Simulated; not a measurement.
# SiAs+ (triplet): the correlation ladder at distance Si1–As2 = 2.859 Å, cc-pVDZ, part 2 of 2

Gaussian basis; cc-pVDZ, core rule «outside noble gas», up to 19 orbitals frozen. Earlier steps stand in the parts before.

### Step 10. CCSDTQ on UHF

Contents of in.yaml:

```yaml
crystal:
  periodic: [false, false, false]
  atoms:
    - {symbol: Si, position_ang: [0.000000, 0.000000, 0.000000]}
    - {symbol: As, position_ang: [0.000000, 0.000000, 2.859000]}
basis:
  gaussian: {orbitals: cc-pVDZ}
total_charge: 1
magnetization: {spin_polarized: true, initial_magnetization: 2}
correlation: {method: ccsdtq, electrons: outside_noble_gas}
```

Launch:

```console
dft run in.yaml --threads 2 --pin off --events-out ev --progress --plain --max-ram 24576MiB --backend cuda --devices 0, --max-vram 18GiB
```

Standard output, cut to the lines that bear on the results:

```text
Functional definition: HF
  name "HF"
  cite "Fock, Z. Phys. 61, 126 (1930) doi:10.1007/BF01340294"
  parent pbe
[...]
851 factors; integrals over basis functions are off by at most 2.6e-7 eV
[...]
mean field -68647.81380265 eV, -2522.7606260881 hartree, gradient 1.2e-8 eV, S^2 2.990285; 27 other end points of the search recorded, 0 dependent functions left out
determinant -68647.81380265 eV, -2522.7606260881 hartree, with singles and doubles -68651.37795713 eV, -2522.8916063492 hartree
determinant -68647.70641235 eV, -2522.7566795673 hartree, with singles and doubles -68651.87370841 eV, -2522.9098248726 hartree
determinant -68647.19177809 eV, -2522.7377671068 hartree, with singles and doubles -68650.90650749 eV, -2522.8742808945 hartree
determinant -68647.03252192 eV, -2522.7319145509 hartree, with singles and doubles -68650.50387773 eV, -2522.8594845239 hartree
[...]
determinant -68644.60757434 eV, -2522.6427993708 hartree, with singles and doubles -68648.84367005 eV, -2522.7984730170 hartree
determinant -68644.41733833 eV, -2522.6358083265 hartree, with singles and doubles -68648.48057078 eV, -2522.7851293646 hartree
determinant -68647.81380265 eV, -2522.7606260881 hartree, with singles and doubles -68651.38589643 eV, -2522.8918981130 hartree
determinant -68647.70641235 eV, -2522.7566795673 hartree, with singles and doubles -68651.87689252 eV, -2522.9099418865 hartree
[...]
19 core orbitals not correlated: weight in the atoms' cores, before any rotation towards them, 1.000 or more for the frozen orbitals, at most 0.000 for the correlated occupied ones
reference -68647.70641235 eV, -2522.7566795673 hartree; 5, 3 occupied and 21, 23 virtual orbitals, 851 factors
second order -3.01238596 eV of doubles, -0.00000000 eV of singles
cycle   1  -3.66338926 eV  change   -6.5e-1 eV  update   1.0e-1
[...]
cycle  31  -4.44775590 eV  change    1.5e-7 eV  update   2.6e-7
Total energy: -68652.15416825 eV, -2522.9201315817 hartree
```

Run time: 41 s. Hardware: 1 × H100 (card shared with other runs) with 2 threads of AMD EPYC 7R13, shared host; peak host memory 0.84 GiB.

From the report: ⟨S²⟩ of the determinant 2.294 (pure triplet: 2.00); correlation -4.4478 eV; T1 0.088; largest double amplitude 0.19.

### Step 11. CASSCF and MRCISD+Q, 4 electrons in 4 orbitals

Contents of in.yaml:

```yaml
crystal:
  periodic: [false, false, false]
  atoms:
    - {symbol: Si, position_ang: [0.000000, 0.000000, 0.000000]}
    - {symbol: As, position_ang: [0.000000, 0.000000, 2.859000]}
basis:
  gaussian: {orbitals: cc-pVDZ}
total_charge: 1
magnetization: {spin_polarized: false, initial_magnetization: 2}
correlation: {method: fic_mrcisd_q, electrons: outside_noble_gas, active_space: {window: {electrons: 4, orbitals: 4}}}
```

Launch:

```console
dft run in.yaml --threads 1 --pin off --events-out ev --progress --plain --max-ram 4096MiB --backend cpu
```

Standard output, cut to the lines that bear on the results:

```text
Functional definition: HF
  name "HF"
  cite "Fock, Z. Phys. 61, 126 (1930) doi:10.1007/BF01340294"
  parent pbe
[...]
514 factors; integrals over basis functions are off by at most 9.9e-4 eV
[...]
mean field -68647.45025336 eV, -2522.7472658981 hartree, gradient 8.8e-7 eV, S^2 2.000000; 9 other end points of the search recorded, 0 dependent functions left out
reference -68647.45025336 eV, -2522.7472658981 hartree; 24, 22 occupied and 21, 23 virtual orbitals, 514 factors
state -68648.10462627 eV, -2522.7713136587 hartree
contracted CI cycle   1: correlation 0.00000000 eV, 0.0000000000 hartree, residual 1.16e1 eV
contracted CI cycle   2: correlation -3.43562702 eV, -0.1262569642 hartree, residual 1.99e0 eV
contracted CI cycle   3: correlation -3.56167250 eV, -0.1308890502 hartree, residual 6.54e-1 eV
[...]
contracted CI cycle   7: correlation -3.61782407 eV, -0.1329525825 hartree, residual 4.94e-2 eV
contracted CI cycle   8: correlation -3.61791596 eV, -0.1329559593 hartree, residual 2.24e-2 eV
contracted CI cycle   9: correlation -3.61793260 eV, -0.1329565707 hartree, residual 9.05e-3 eV
contracted CI cycle  10: correlation -3.61793510 eV, -0.1329566628 hartree, residual 3.60e-3 eV
contracted CI cycle  11: correlation -3.61793550 eV, -0.1329566774 hartree, residual 1.71e-3 eV
contracted CI cycle  12: correlation -3.61793562 eV, -0.1329566817 hartree, residual 9.14e-4 eV
contracted CI cycle  13: correlation -3.61793565 eV, -0.1329566828 hartree, residual 4.16e-4 eV
contracted CI cycle  14: correlation -3.61793566 eV, -0.1329566830 hartree, residual 1.59e-4 eV
state -68647.92438725 eV, -2522.7646899972 hartree; corrected -68652.03032775 eV, -2522.9155805272 hartree
state -68648.10462627 eV, -2522.7713136587 hartree; corrected -68652.12009769 eV, -2522.9188795118 hartree
Total energy: -68652.12009769 eV, -2522.9188795118 hartree
```

Run time: 6 s. Hardware: 1 thread of AMD EPYC 7R13, shared host.

From the report: 10 determinants; active occupations 1.88, 1.00, 1.00, 0.12.

### Step 12. CASSCF and NEVPT2, 4 electrons in 4 orbitals

in.yaml: that of step 11 with these lines changed.

```diff
@@ -9,2 +9,2 @@
 magnetization: {spin_polarized: false, initial_magnetization: 2}
-correlation: {method: fic_mrcisd_q, electrons: outside_noble_gas, active_space: {window: {electrons: 4, orbitals: 4}}}
+correlation: {method: sc_nevpt2, electrons: outside_noble_gas, active_space: {window: {electrons: 4, orbitals: 4}}}
```

Same command.

Standard output, cut to the lines that bear on the results:

```text
Functional definition: HF
  name "HF"
  cite "Fock, Z. Phys. 61, 126 (1930) doi:10.1007/BF01340294"
  parent pbe
[...]
514 factors; integrals over basis functions are off by at most 9.9e-4 eV
[...]
mean field -68647.45025336 eV, -2522.7472658981 hartree, gradient 8.8e-7 eV, S^2 2.000000; 9 other end points of the search recorded, 0 dependent functions left out
reference -68647.45025336 eV, -2522.7472658981 hartree; 24, 22 occupied and 21, 23 virtual orbitals, 514 factors
state -68648.10462627 eV, -2522.7713136587 hartree
state -68648.10462627 eV, -2522.7713136587 hartree; corrected -68651.04677699 eV, -2522.8794357037 hartree
state -68647.92438725 eV, -2522.7646899972 hartree
state -68647.92438725 eV, -2522.7646899972 hartree; corrected -68650.76508869 eV, -2522.8690838495 hartree
state -68648.10462627 eV, -2522.7713136587 hartree; corrected -68651.04677699 eV, -2522.8794357037 hartree
Total energy: -68651.04677699 eV, -2522.8794357037 hartree
```

Wall time 5.5 s (1 thread of AMD EPYC 7R13, shared host).

From the report: 10 determinants; active occupations 1.88, 1.00, 1.00, 0.12.

### Step 13. CASSCF and MRCISD+Q, 8 electrons in 8 orbitals

Contents of in.yaml:

```yaml
crystal:
  periodic: [false, false, false]
  atoms:
    - {symbol: Si, position_ang: [0.000000, 0.000000, 0.000000]}
    - {symbol: As, position_ang: [0.000000, 0.000000, 2.859000]}
basis:
  gaussian: {orbitals: cc-pVDZ}
total_charge: 1
magnetization: {spin_polarized: false, initial_magnetization: 2}
correlation: {method: fic_mrcisd_q, electrons: outside_noble_gas, active_space: {window: {electrons: 8, orbitals: 8}, shells: [{species: As, l: s, shell: 4}, {species: As, l: p, shell: 4}, {species: Si, l: s, shell: 3}, {species: Si, l: p, shell: 3}]}}
```

Launched as before.

Standard output, cut to the lines that bear on the results:

```text
Functional definition: HF
  name "HF"
  cite "Fock, Z. Phys. 61, 126 (1930) doi:10.1007/BF01340294"
  parent pbe
[...]
851 factors; integrals over basis functions are off by at most 2.6e-7 eV
[...]
mean field -68647.45027390 eV, -2522.7472666528 hartree, gradient 2.2e-6 eV, S^2 2.000000; 9 other end points of the search recorded, 0 dependent functions left out
reference -68647.45027390 eV, -2522.7472666528 hartree; 24, 22 occupied and 21, 23 virtual orbitals, 851 factors
state -68649.19602816 eV, -2522.8114219385 hartree
contracted CI cycle   1: correlation 0.00000000 eV, 0.0000000000 hartree, residual 1.05e1 eV
contracted CI cycle   2: correlation -2.65075342 eV, -0.0974133913 hartree, residual 2.06e0 eV
contracted CI cycle   3: correlation -2.74103510 eV, -0.1007311821 hartree, residual 3.97e-1 eV
contracted CI cycle   4: correlation -2.74454159 eV, -0.1008600431 hartree, residual 8.22e-2 eV
contracted CI cycle   5: correlation -2.74469175 eV, -0.1008655614 hartree, residual 2.00e-2 eV
contracted CI cycle   6: correlation -2.74470040 eV, -0.1008658793 hartree, residual 4.31e-3 eV
contracted CI cycle   7: correlation -2.74470080 eV, -0.1008658941 hartree, residual 9.93e-4 eV
contracted CI cycle   8: correlation -2.74470082 eV, -0.1008658949 hartree, residual 2.17e-4 eV
state -68649.19602816 eV, -2522.8114219385 hartree; corrected -68652.14432975 eV, -2522.9197700236 hartree
Total energy: -68652.14432975 eV, -2522.9197700236 hartree
Checks for a lower state left out: starts, orbital_swaps
```

Wall time 6.5 s (1 thread of AMD EPYC 7R13, shared host).

From the report: 1,184 determinants; active occupations 1.99, 1.94, 1.87, 0.99, 0.99, 0.11, 0.06, 0.06.

### Step 14. CASSCF and NEVPT2, 8 electrons in 8 orbitals

Contents of in.yaml:

```yaml
crystal:
  periodic: [false, false, false]
  atoms:
    - {symbol: Si, position_ang: [0.000000, 0.000000, 0.000000]}
    - {symbol: As, position_ang: [0.000000, 0.000000, 2.859000]}
basis:
  gaussian: {orbitals: cc-pVDZ}
total_charge: 1
magnetization: {spin_polarized: false, initial_magnetization: 2}
correlation: {method: sc_nevpt2, electrons: outside_noble_gas, active_space: {window: {electrons: 8, orbitals: 8}, shells: [{species: As, l: s, shell: 4}, {species: As, l: p, shell: 4}, {species: Si, l: s, shell: 3}, {species: Si, l: p, shell: 3}]}}
```

Launched as before.

Standard output, cut to the lines that bear on the results:

```text
Functional definition: HF
  name "HF"
  cite "Fock, Z. Phys. 61, 126 (1930) doi:10.1007/BF01340294"
  parent pbe
[...]
851 factors; integrals over basis functions are off by at most 2.6e-7 eV
[...]
mean field -68647.45027390 eV, -2522.7472666528 hartree, gradient 2.2e-6 eV, S^2 2.000000; 9 other end points of the search recorded, 0 dependent functions left out
reference -68647.45027390 eV, -2522.7472666528 hartree; 24, 22 occupied and 21, 23 virtual orbitals, 851 factors
state -68649.19602816 eV, -2522.8114219385 hartree
state -68649.19602816 eV, -2522.8114219385 hartree; corrected -68651.45183043 eV, -2522.8943211430 hartree
Total energy: -68651.45183043 eV, -2522.8943211430 hartree
Checks for a lower state left out: starts, orbital_swaps
```

Run time: 6.5 s. Hardware: 1 thread of AMD EPYC 7R13, shared host.

From the report: 1,184 determinants; active occupations 1.99, 1.94, 1.87, 0.99, 0.99, 0.11, 0.06, 0.06.

### Step 15. Full CI

Contents of in.yaml:

```yaml
crystal:
  periodic: [false, false, false]
  atoms:
    - {symbol: Si, position_ang: [0.000000, 0.000000, 0.000000]}
    - {symbol: As, position_ang: [0.000000, 0.000000, 2.859000]}
basis:
  gaussian: {orbitals: cc-pVDZ}
total_charge: 1
magnetization: {spin_polarized: false, initial_magnetization: 2}
correlation: {method: fci, electrons: outside_noble_gas}
```

Launch:

```console
dft run in.yaml --threads 2 --pin off --events-out ev --progress --plain --max-ram 24576MiB --backend cuda --devices 0, --max-vram 18GiB
```

Standard output, cut to the lines that bear on the results:

```text
Functional definition: HF
  name "HF"
  cite "Fock, Z. Phys. 61, 126 (1930) doi:10.1007/BF01340294"
  parent pbe
[...]
851 factors; integrals over basis functions are off by at most 2.6e-7 eV
[...]
mean field -68647.45027390 eV, -2522.7472666528 hartree, gradient 2.2e-6 eV, S^2 2.000000; 9 other end points of the search recorded, 0 dependent functions left out
[...]
determinant -68647.45027390 eV, -2522.7472666528 hartree, with singles and doubles -68651.86047338 eV, -2522.9093384945 hartree
determinant -68646.24557109 eV, -2522.7029946410 hartree, with singles and doubles -68650.36497887 eV, -2522.8543800849 hartree
determinant -68645.72292012 eV, -2522.6837875722 hartree, with singles and doubles -68651.03125680 eV, -2522.8788653472 hartree
unrestricted determinant -68647.81380262 eV, -2522.7606260868 hartree, S^2 2.9903
19 core orbitals not correlated: weight in the atoms' cores, before any rotation towards them, 1.000 or more for the frozen orbitals, at most 0.000 for the correlated occupied ones
reference -68647.45027390 eV, -2522.7472666528 hartree; 5, 3 occupied and 21, 23 virtual orbitals, 851 factors
state -68652.14911874 eV, -2522.9199460155 hartree
Total energy: -68652.14911874 eV, -2522.9199460155 hartree
```

Run time: 27 s. Hardware: 1 × H100 (card shared with other runs) with 2 threads of AMD EPYC 7R13, shared host; peak host memory 0.79 GiB.

From the report: 55,868,912 determinants, symmetry A2.

### Step 16. How many determinants matter

Natural occupations of the FCI state about the gap (report; correlated orbitals 1 to 10): 1.952, 1.910, 1.826, 0.964, 0.964, 0.136, 0.070, 0.070, 0.014, 0.014. The count of effectively unpaired electrons, Σ n²(2 − n)², is 2.24; a single determinant of this spin has 2.

### Step 17. Misses and costs

The yardstick is full CI for this spin, exact in this basis with these frozen cores. Rows without a time are mean-field rows or come out of runs for another level: lower rungs of the coupled-cluster runs, CASSCF and MRCISD of the multireference runs, or the Hartree-Fock search. The times of RCCSD(T), UCCSD(T) include forces.

Differences are taken before rounding.

| method | energy from the lowest ROHF (meV) | from FCI (meV) | time |
| --- | --- | --- | --- |
| ROHF | 0.0 | +4698.9 |  |
| RMP2 | -3334.5 | +1364.3 |  |
| UMP2 | -3268.5 | +1430.4 |  |
| CISD | -4072.4 | +626.5 | 3.8 s |
| RCCSD | -4411.3 | +287.6 |  |
| UCCSD | -4426.6 | +272.3 |  |
| RCCSD(T) | -4611.5 | +87.3 | 16 s |
| UCCSD(T) | -4610.7 | +88.2 | 33 s |
| BCCD(T) | -4605.9 | +93.0 | 14 s |
| RCCSDT | -4683.4 | +15.4 |  |
| UCCSDT | -4690.1 | +8.8 |  |
| RCCSDT(Q) | -4702.7 | -3.8 | 28 s |
| UCCSDT(Q) | -4714.6 | -15.7 | 50 s |
| RCCSDTQ | -4699.2 | -0.3 | 61 s (GPU) |
| UCCSDTQ | -4703.9 | -5.0 | 41 s (GPU) |
| CASSCF pair | -654.4 | +4044.5 |  |
| NEVPT2 pair | -3596.5 | +1102.3 | 5.5 s |
| MRCISD pair | -4233.7 | +465.1 |  |
| MRCISD+Q pair | -4669.8 | +29.0 | 6 s |
| CASSCF valence | -1745.8 | +2953.1 |  |
| NEVPT2 valence | -4001.6 | +697.3 | 6.5 s |
| MRCISD valence | -4490.5 | +208.4 |  |
| MRCISD+Q valence | -4694.1 | +4.8 | 6.5 s |
| FCI | -4698.9 | 0 | 27 s (GPU) |

Some runs used a GPU and others CPU threads alone; cost is compared among the CPU runs only.

Among the levels timed on like hardware, those that no quicker one beats, quickest first: CISD (3.8 s, +626.5 meV); MRCISD+Q pair (6 s, +29.0 meV); MRCISD+Q valence (6.5 s, +4.8 meV); RCCSDT(Q) (28 s, -3.8 meV).

Left out of the table: UHF (another determinant or state than the rows shown).

### Step 18. Summary of results

This closing draws on all 2 parts.

```
                         quantity                                                                                    value
          FCI from the ROHF energy                                                                               -4.6989 eV
                    RMP2 from FCI                                                                              +1364.3 meV
                    UMP2 from FCI                                                                              +1430.4 meV
                   RCCSD from FCI                                                                               +287.6 meV
                RCCSD(T) from FCI                                                                                +87.3 meV
                UCCSD(T) from FCI                                                                                +88.2 meV
               RCCSDT(Q) from FCI                                                                                 -3.8 meV
               UCCSDT(Q) from FCI                                                                                -15.7 meV
             NEVPT2 pair from FCI                                                                              +1102.3 meV
           MRCISD+Q pair from FCI                                                                                +29.0 meV
          NEVPT2 valence from FCI                                                                               +697.3 meV
levels within 1 kcal/mol (43 meV)  RCCSDT, UCCSDT, RCCSDT(Q), UCCSDT(Q), RCCSDTQ, UCCSDTQ, MRCISD+Q pair, MRCISD+Q valence
                    T1 diagnostic                                                                                    0.062
   effectively unpaired electrons                                                                                     2.24
```

**Reading.** RCCSD(T) lands +87.3 meV from the yardstick (1.9 % of the correlation energy). RCCSDT(Q), UCCSDT(Q), UCCSDTQ fall below full CI: unrestricted runs freeze a spin-polarised core, another one than full CI's, and coupled cluster isn't variational. The occupations show static correlation (2.24 effectively unpaired electrons where one determinant has 2). Of the multireference levels listed MRCISD+Q valence comes nearest in total energy (+4.8 meV), which doesn't show that its space is the better one. Coupled cluster took another determinant than the lowest Hartree-Fock one. These misses are within one basis, not against nature; the frozen cores of restricted and unrestricted runs differ, which can shift their rows.

Levels on UHF freeze UHF's core orbitals, full CI those of ROHF, so the U rows can settle a little off it for that reason alone.

With open shells the CI space here admits some higher excitations, so it is larger than plain CISD.

RCCSDT(Q) reaches 3.8 meV from the reference in 28 s; the quickest level in the cost chart, CISD, takes 3.8 s and misses by 626.5 meV.
